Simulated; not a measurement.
# InHg: stress in a strained cell

InHg is deformed so: equal xy, yz and zx engineering shear strains of -2 %. What stress and forces result, by LAPW, PAW and all-electron datasets made for the crystal?

Program: an electronic-structure code. Level of theory: DFT PBEsol, scalar-relativistic. These are calculated values, not measurements.

## (1) Starting point

The structure is trigonal, space group R-3m (No. 166). The conventional cell has a = 3.572 Å, b = 3.572 Å, c = 13.168 Å, α = 90.00°, β = 90.00°, γ = 120.00°. In (site symmetry -3m) is surrounded by 6 Hg at 3.01 Å. Around Hg (site symmetry -3m) lie 6 In at 3.01 Å.

As a file:

```cif
data_structure
_symmetry_space_group_name_H-M 'R-3m:H'
_symmetry_Int_Tables_number 166
_cell_length_a 3.5720
_cell_length_b 3.5720
_cell_length_c 13.1680
_cell_angle_alpha 90.000
_cell_angle_beta 90.000
_cell_angle_gamma 120.000
_cell_volume 145.50
loop_
_atom_site_label
_atom_site_type_symbol
_atom_site_symmetry_multiplicity
_atom_site_Wyckoff_symbol
_atom_site_fract_x
_atom_site_fract_y
_atom_site_fract_z
_atom_site_occupancy
In1 In 3 b 0.66667 0.33333 0.83333 1
Hg1 Hg 3 a 0.00000 0.00000 0.00000 1
```

The file gives the conventional cell by its symmetry; the runs use the cell typed in the input.

Atoms are numbered in the order of the input: In1, Hg2.

## (2) The deformed structure

Space group R-3m before, P-1 after.

## (3) All-electron LAPW

The input, input.yaml:

```yaml
crystal:
  lattice:
    - [1.7317967864, 0.9693951723, 4.3611584994]
    - [-1.8402063562, 1.0051152037, 4.3968785308]
    - [-0.0232703302, -2.106190276, 4.4099529698]
  atoms:
    - { symbol: In, position: [0.5, 0.5, 0.5] }
    - { symbol: Hg, position: [0.0, 0.0, 0.0] }
kpoints:
  mp_grid: { grid: [11, 11, 11] }
  band_path:
    path:
      - [0.0, 0.0, 0.0]
      - [0.0, 0.0, -0.5]
      - [0.5, 0.5, 0.5]
      - [0.0, 0.0, 0.0]
      - [0.0, -0.5, 0.0]
      - [0.5, 0.0, 0.0]
      - [0.0, 0.0, 0.0]
      - [0.5, 0.0, 0.5]
      - [0.0, -0.5, -0.5]
    npoints: 5
scf:
  occupations: { method: fermi_dirac, width: 0.05 }
hamiltonian:
  xc: pbesol
  pseudopotentials: { kind: all_electron, lapw: { basis_error: 0.001 } }
output:
  forces: true
  stress: true
  eigenvalues: true
```

On the command line:

```
$ dft run input.yaml --threads 1 --pin off --max-ram 3072MiB --backend cpu --events-out ev --progress --plain --runs-dir out
```

What it wrote:

```text
LAPW: plane waves up to 7.706 Å⁻¹, error target 1.0e-3 eV per atom; small_component_spin mean_spin; In in spheres of 1.480 Å, 21 of its electrons in bands, Dirac shells []; Hg in spheres of 1.502 Å, 34 of its electrons in bands, Dirac shells []
Engine: dft
Pseudopotentials: kind: all_electron
Pseudopotential: In, LAPW, valence charge 21, Koelling and Harmon's equation, gaussian nucleus
Pseudopotential: Hg, LAPW, valence charge 34, Koelling and Harmon's equation, gaussian nucleus
Functional definition: PBEsol
  exchange = pbesol_x
  correlation = pbesol_c
Crystal: 2 atoms, lattice volume = 48.487 Å³
Basis set: ecut = 226.24893175936344 eV, 389 PW (Γ), FFT grids on a1−a3, −a1+a2, a1, exchange–correlation at level 2
Bands: 33, of which v1, the nominal top of the filled ones, is band 28 counted from 1 (27 counted from 0)
Symmetry: 2 space group operations
Space group: P-1 (ITA 2), of the structure as read, at distance tolerance 3.6e-5 Å
k-points: 666 of 1331
Non-local potential: In, projectors of the file, none
Non-local potential: Hg, projectors of the file, none
Initial density: superposition of atomic densities (chi_scale 0.1, normalization cell, long waves kept (reshape's long-wave potential 0.00 eV rms))
Initial wavefunctions: plane waves of lowest kinetic energy (no species holds an atomic orbital)
Functional: x = pbesol(κ = 0.804, μ = 0.12345679012345678), c = pbesol(β = 0.046)
iter 1 solved again at ethr=2.54e-4 eV; its pass at ethr=1.00e-1 eV (dr2=1.40e-1 eV) is discarded
SCF iter   1: F=—  HF=-693658.246332 eV  |F-HF|=—  |Δ(HF+E_count)|=         —  Δρ=1.42e-2  dr2=1.40e-1  ethr=2.54e-4  ⟨swp⟩=2.9  Hψ=138347  notcnv=0
preconditioner: auto → LDOS  [metal: Δε(μ)=0.001 eV  Ē_g=14.886 eV  σ=0.050 eV  W_gap=0.01  n_scr=18 (ndim 8)  ℏωp=26.7 eV  f_vac=0.022  D(μ)=0.85/eV (n_scr^D=2)  β→1.0]
iter 2 solved again at ethr=2.31e-6 eV; its pass at ethr=2.54e-4 eV (dr2=1.27e-3 eV) is discarded
SCF iter   2: F=—  HF=-693658.216845 eV  |F-HF|=—  |Δ(HF+E_count)|=   2.95e-2  Δρ=2.00e-3  dr2=1.27e-3  ethr=2.31e-6  ⟨swp⟩=2.0  Hψ=116203  notcnv=0
SCF iter   3: F=—  HF=-693658.065526 eV  |F-HF|=—  |Δ(HF+E_count)|=   1.51e-1  Δρ=2.33e-3  dr2=3.03e-3  ethr=2.31e-6  ⟨swp⟩=3.0  Hψ=75057  notcnv=0
SCF iter   4: F=—  HF=-693658.058390 eV  |F-HF|=—  |Δ(HF+E_count)|=   7.14e-3  Δρ=7.62e-4  dr2=3.26e-4  ethr=2.31e-6  ⟨swp⟩=2.7  Hψ=63876  notcnv=0
SCF iter   5: F=—  HF=-693658.058220 eV  |F-HF|=—  |Δ(HF+E_count)|=   1.70e-4  Δρ=2.05e-4  dr2=2.12e-5  ethr=5.92e-7  ⟨swp⟩=2.0  Hψ=63062  notcnv=0
SCF iter   6: F=—  HF=-693658.058235 eV  |F-HF|=—  |Δ(HF+E_count)|=   1.58e-5  Δρ=3.22e-5  dr2=4.42e-7  ethr=3.85e-8  ⟨swp⟩=2.5  Hψ=63509  notcnv=0
SCF iter   7: F=—  HF=-693658.058234 eV  |F-HF|=—  |Δ(HF+E_count)|=   1.68e-6  Δρ=1.73e-5  dr2=1.12e-7  ethr=8.04e-10  ⟨swp⟩=2.1  Hψ=63123  notcnv=0
SCF iter   8: F=-693658.058234 eV  HF=-693658.058234 eV  |F-HF|=1.51e-9  |Δ(HF+E_count)|=   7.37e-8  Δρ=2.79e-6  dr2=3.28e-9  ethr=2.04e-10  ⟨swp⟩=2.5  Hψ=63519  notcnv=0
SCF 1 converged in 8 iterations: F = -693658.058234 eV  dr2 = 3.28e-9
NSCF: frozen V_eff on 41 k-points
SCF converged after 8 iterations
Free energy (F): -693658.058234 eV
Harris-Foulkes:  -693658.058234 eV  (|F-HF|=1.51e-9)
Internal energy: -693658.050950 eV  (E = F + TS)
E sigma→0 (E₀):  -693658.054592 eV
Entropy (-TS):   -0.007284 eV (-3.642 meV/atom)
Fermi energy:    16.093905 eV
--- Per-component energies (eV) ---
  E_band       = -1944.588309
  E_kinetic    = 778405.281828
  E_xc         = -14268.528666
  E_electrostatic = -1457794.804112  (all electrons and nuclei)
  E_smearing   = -0.007284  (= −TS)
  E_closure    = 0.000000  (closes the sum)
  E_atoms      = -693654.455012  (free atoms, spherical and without spin; not in F)
  Σ components = -693658.058234   (vs F -693658.058234, Δ=0.00e0)
  Basis errors (estimates in eV, not in F): energy 3.1e-4 per atom: plane waves 2.9e-4 (1.6e-4 summed), levels above the bands 2.7e-71, relativity 1.4e-8, radial functions 1.9e-5, core shells 7.9e-7; eigenvalues (radial functions only) 3.0e-6; not estimated: angular momenta, meshes, grids; target (lapw.basis_error) 1.0e-3; muffin-tin radii In 1.480 Å, Hg 1.502 Å
--- Forces (eV/Å), atoms counted from 1 ---
  atom   1  In     0.00000000     0.00000000     0.00000000
  atom   2  Hg     0.00000000     0.00000000     0.00000000
  max |Σ_I F_I| component: 0.00e0 eV/Å
--- Stress (GPa, compression-positive) ---
        0.359351      -0.046535       0.036702
       -0.046535       0.762945       0.265531
        0.036702       0.265531       0.427443
  P = ⅓ Tr σ = 0.5166 GPa (5.166 kbar)
--- Band table (eV; the first three rows and the last of 666) ---
  k-point 0: bands = ["-99.2359", "-99.2133", "-77.2099", "-77.2099", "-77.2093", "-77.2084", "-77.2052", "-77.2050", "-77.2019", "-57.7657", "-57.7626", "-57.7443", "-47.6237", "-47.5746", "-47.5699", "1.4815", "1.4924", "1.5126", "1.5862", "1.5992", "6.3522", "8.5740", "8.8968", "8.9548", "9.1413", "9.1563", "14.9975", "16.5534", "22.3664", "22.8168", "25.6185", "26.3488", "26.5388"]
  k-point 1: bands = ["-99.2359", "-99.2133", "-77.2099", "-77.2099", "-77.2093", "-77.2084", "-77.2052", "-77.2050", "-77.2019", "-57.7657", "-57.7627", "-57.7443", "-47.6236", "-47.5750", "-47.5701", "1.4873", "1.4990", "1.5218", "1.5816", "1.5981", "6.4986", "8.6117", "8.8920", "8.9742", "9.0853", "9.1306", "15.0721", "16.7493", "21.4098", "22.5041", "25.1709", "25.8359", "26.0131"]
  k-point 2: bands = ["-99.2359", "-99.2133", "-77.2099", "-77.2099", "-77.2093", "-77.2084", "-77.2052", "-77.2050", "-77.2019", "-57.7659", "-57.7631", "-57.7442", "-47.6235", "-47.5761", "-47.5706", "1.4797", "1.5306", "1.5529", "1.5664", "1.6010", "6.9267", "8.6679", "8.8735", "8.9530", "9.0586", "9.0941", "15.2063", "17.3034", "19.4763", "22.0956", "23.8584", "24.5658", "24.9803"]
  k-point 665: bands = ["-99.2357", "-99.2133", "-77.2099", "-77.2099", "-77.2093", "-77.2084", "-77.2052", "-77.2050", "-77.2019", "-57.7676", "-57.7632", "-57.7441", "-47.6232", "-47.5771", "-47.5754", "1.4446", "1.5113", "1.5757", "1.6359", "1.7017", "8.3363", "8.4574", "8.8460", "8.8765", "9.4728", "11.0081", "12.2276", "16.1630", "19.6785", "20.8644", "22.0554", "22.6423", "23.0532"]
```

It took 3.7 min on 1 thread of Arm Neoverse V2, shared host; peak memory 2.1 GiB.

In short: pressure 0.52 GPa; no gap.

## (4) PAW on the default files

The input, input.yaml:

```yaml
crystal:
  lattice:
    - [1.7317967864, 0.9693951723, 4.3611584994]
    - [-1.8402063562, 1.0051152037, 4.3968785308]
    - [-0.0232703302, -2.106190276, 4.4099529698]
  atoms:
    - { symbol: In, position: [0.5, 0.5, 0.5] }
    - { symbol: Hg, position: [0.0, 0.0, 0.0] }
kpoints:
  mp_grid: { grid: [11, 11, 11] }
scf:
  occupations: { method: fermi_dirac, width: 0.05 }
hamiltonian:
  xc: pbesol
  pseudopotentials: { kind: paw }
output:
  forces: true
  stress: true
  eigenvalues: true
  efg: { contact_densities: true }
```

On the command line:

```
$ dft run input.yaml --threads 1 --pin off --max-ram 3072MiB --backend cpu --events-out ev --progress --plain --runs-dir out
```

What it wrote:

```text
In, Hg: output.efg is read without spin–orbit coupling, which moves field gradients at and beside such atoms by some per cent and up to a factor of two; PAW files take it under magnetization.noncollinear and magnetization.spin_orbit
Engine: dft
Pseudopotentials: kind: paw
Pseudopotential: In, paw, valence charge 13, recommended cutoff 420 eV (normal)
Pseudopotential: Hg, paw, valence charge 20, recommended cutoff 420 eV (normal)
Functional definition: PBEsol
  exchange = pbesol_x
  correlation = pbesol_c
Crystal: 2 atoms, lattice volume = 48.487 Å³
Basis set: ecut = 420 eV, 933 PW (Γ), exchange–correlation on 72×72×72 points (8 copies of the dense FFT grid, shifted against one another)
Bands: 21, of which v1, the nominal top of the filled ones, is band 17 counted from 1 (16 counted from 0)
Symmetry: 2 space group operations
Space group: P-1 (ITA 2), of the structure as read, at distance tolerance 3.6e-5 Å
k-points: 666 of 1331
Non-local potential: In, projectors of the file, l = 0: 2, l = 1: 2, l = 2: 2, l = 3: 2
Non-local potential: Hg, projectors of the file, l = 0: 3, l = 1: 2, l = 2: 2, l = 3: 1
PAW form: soft (Blöchl's): semilocal exchange-correlation on the pseudo side does not see the compensation charge
PAW frozen core: In, regenerated for the run's functional, and the local potential with it (the file was generated under x = pbe(κ = 0.804, μ = 0.2195149727645171), c = pbe(β = 0.06672455060314922))
PAW frozen core: Hg, regenerated for the run's functional, and the local potential with it (the file was generated under x = pbe(κ = 0.804, μ = 0.2195149727645171), c = pbe(β = 0.06672455060314922))
PAW one-centre angular grid: In, 590 points (default); XC on 64 Gauss nodes
PAW one-centre angular grid: Hg, 590 points (default); XC on 64 Gauss nodes
Initial density: superposition of atomic densities (neutral atoms: chi_scale 0, normalization atom), corrected by the library's trained network
Initial wavefunctions: pseudopotential atomic-orbital guess
Functional: x = pbesol(κ = 0.804, μ = 0.12345679012345678), c = pbesol(β = 0.046)
SCF iter   1: F=—  HF=-19193.491612 eV  |F-HF|=—  |Δ(HF+E_count)|=         —  Δρ=3.72e-3  dr2=7.76e-3  ethr=1.77e-3  ⟨swp⟩=6.0  Hψ=61669  notcnv=0
preconditioner: auto → Kerker (q_TF=auto, 2.559 Å⁻¹)  [metal: Δε(μ)=0.001 eV  Ē_g=14.333 eV  σ=0.050 eV  W_gap=0.01  n_scr=14 (ndim 8)  ℏωp=26.7 eV  f_vac=0.000  D(μ)=0.91/eV (n_scr^D=2)]
SCF iter   2: F=—  HF=-19193.489574 eV  |F-HF|=—  |Δ(HF+E_count)|=   2.04e-3  Δρ=1.50e-3  dr2=1.54e-3  ethr=2.35e-5  ⟨swp⟩=2.7  Hψ=27564  notcnv=0  defer=4
SCF iter   3: F=—  HF=-19193.489046 eV  |F-HF|=—  |Δ(HF+E_count)|=   5.28e-4  Δρ=5.12e-4  dr2=1.60e-4  ethr=4.67e-6  ⟨swp⟩=2.1  Hψ=20246  notcnv=0  defer=4
SCF iter   4: F=—  HF=-19193.489010 eV  |F-HF|=—  |Δ(HF+E_count)|=   3.60e-5  Δρ=1.23e-4  dr2=1.10e-5  ethr=4.85e-7  ⟨swp⟩=2.6  Hψ=20989  notcnv=0  defer=4
SCF iter   5: F=—  HF=-19193.489011 eV  |F-HF|=—  |Δ(HF+E_count)|=   1.18e-6  Δρ=5.68e-5  dr2=1.37e-6  ethr=3.32e-8  ⟨swp⟩=2.0  Hψ=18676  notcnv=0  defer=4
SCF iter   6: F=—  HF=-19193.489011 eV  |F-HF|=—  |Δ(HF+E_count)|=   2.63e-7  Δρ=1.65e-5  dr2=1.34e-7  ethr=4.16e-9  ⟨swp⟩=2.0  Hψ=22855  notcnv=0  defer=4
SCF iter   7: F=-19193.489011 eV  HF=-19193.489011 eV  |F-HF|=2.25e-9  |Δ(HF+E_count)|=  5.57e-10  Δρ=3.66e-6  dr2=8.38e-9  ethr=3.03e-10  ⟨swp⟩=5.1  Hψ=48094  notcnv=0
SCF 1 converged in 7 iterations: F = -19193.489011 eV  dr2 = 8.38e-9
SCF converged after 7 iterations
Free energy (F): -19193.489011 eV
Harris-Foulkes:  -19193.489011 eV  (|F-HF|=2.25e-9)
Internal energy: -19193.481727 eV  (E = F + TS)
E sigma→0 (E₀):  -19193.485369 eV
Entropy (-TS):   -0.007283 eV (-3.642 meV/atom)
Fermi energy:    12.792621 eV
--- Per-component energies (eV) ---
  E_band       = -427.646071
  E_kinetic    = 846.794647
  E_local      = -3767.774309  (includes V_loc(G=0)·N_el)
  E_nonlocal   = 442.680874
  E_hartree    = 1578.471971
  E_xc         = -433.745813
  E_vxc        = -363.154778  (∫ρ·V_xc dr)
  E_paw        = -13882.271820  (= ΣΔE_a)
  E_vpaw       = -743.133269  (= ΣTr[D̂ρ^β])
  E_aug_tail   = 0.000912  (compensation charges beyond the density's cutoff)
  E_ewald      = -3978.202743
  E_core_change = 0.564554  (= ΣΔE_core)
  E_smearing   = -0.007283  (= −TS)
  E_closure    = -0.000000  (closes the sum)
  Σ components = -19193.489011   (vs F -19193.489011, Δ=0.00e0)
--- Forces (eV/Å), atoms counted from 1 ---
  atom   1  In     0.00000000     0.00000000     0.00000000
  atom   2  Hg     0.00000000     0.00000000     0.00000000
  max |Σ_I F_I| component: 0.00e0 eV/Å
--- Stress (GPa, compression-positive) ---
        0.352275      -0.046314       0.036599
       -0.046314       0.755324       0.265207
        0.036599       0.265207       0.413321
  P = ⅓ Tr σ = 0.5070 GPa (5.070 kbar)
--- PAW observables at the nuclei: V_zz in 10²¹ V/m², potentials from the cell's mean, atoms counted from 1 ---
  atom   1  In V_zz =    -6.392307   η = 0.2237   by run symmetry: allowed
            electrostatic potential = -7942.785603 V   contact ρ = 1131413.601593 e/Å³
  atom   2  Hg V_zz =   -16.174595   η = 0.1200   by run symmetry: allowed
            electrostatic potential = -16793.568990 V   contact ρ = 14111893.745490 e/Å³
--- Band table (eV; the first three rows and the last of 666) ---
  k-point 0: bands = ["-102.5200", "-50.9295", "-50.8771", "-50.8720", "-1.8200", "-1.8112", "-1.7911", "-1.7159", "-1.7031", "3.0510", "5.2721", "5.5967", "5.6548", "5.8395", "5.8546", "11.6963", "13.2520", "19.0651", "19.5154", "22.3193", "23.0502"]
  k-point 1: bands = ["-102.5200", "-50.9294", "-50.8775", "-50.8722", "-1.8149", "-1.8039", "-1.7817", "-1.7205", "-1.7042", "3.1973", "5.3098", "5.5919", "5.6741", "5.7836", "5.8289", "11.7709", "13.4480", "18.1084", "19.2026", "21.8711", "22.5364"]
  k-point 2: bands = ["-102.5199", "-50.9293", "-50.8786", "-50.8727", "-1.8234", "-1.7712", "-1.7505", "-1.7358", "-1.7015", "3.6254", "5.3665", "5.5724", "5.6517", "5.7577", "5.7932", "11.9051", "14.0021", "16.1749", "18.7938", "20.5578", "21.2653"]
  k-point 665: bands = ["-102.5199", "-50.9290", "-50.8795", "-50.8776", "-1.8587", "-1.7909", "-1.7261", "-1.6659", "-1.6023", "5.0353", "5.1565", "5.5441", "5.5747", "6.1728", "7.7071", "8.9265", "12.8618", "16.3774", "17.5627", "18.7538", "19.3412"]
```

Wall time 35 s (1 thread of Arm Neoverse V2, shared host); peak memory 0.78 GiB.

Read from it: pressure 0.51 GPa; no gap; Vzz In1 -6.39 (η = 0.22), Hg2 -16.17 (η = 0.12) (10²¹ V/m²).

[end of part 1 of 2]
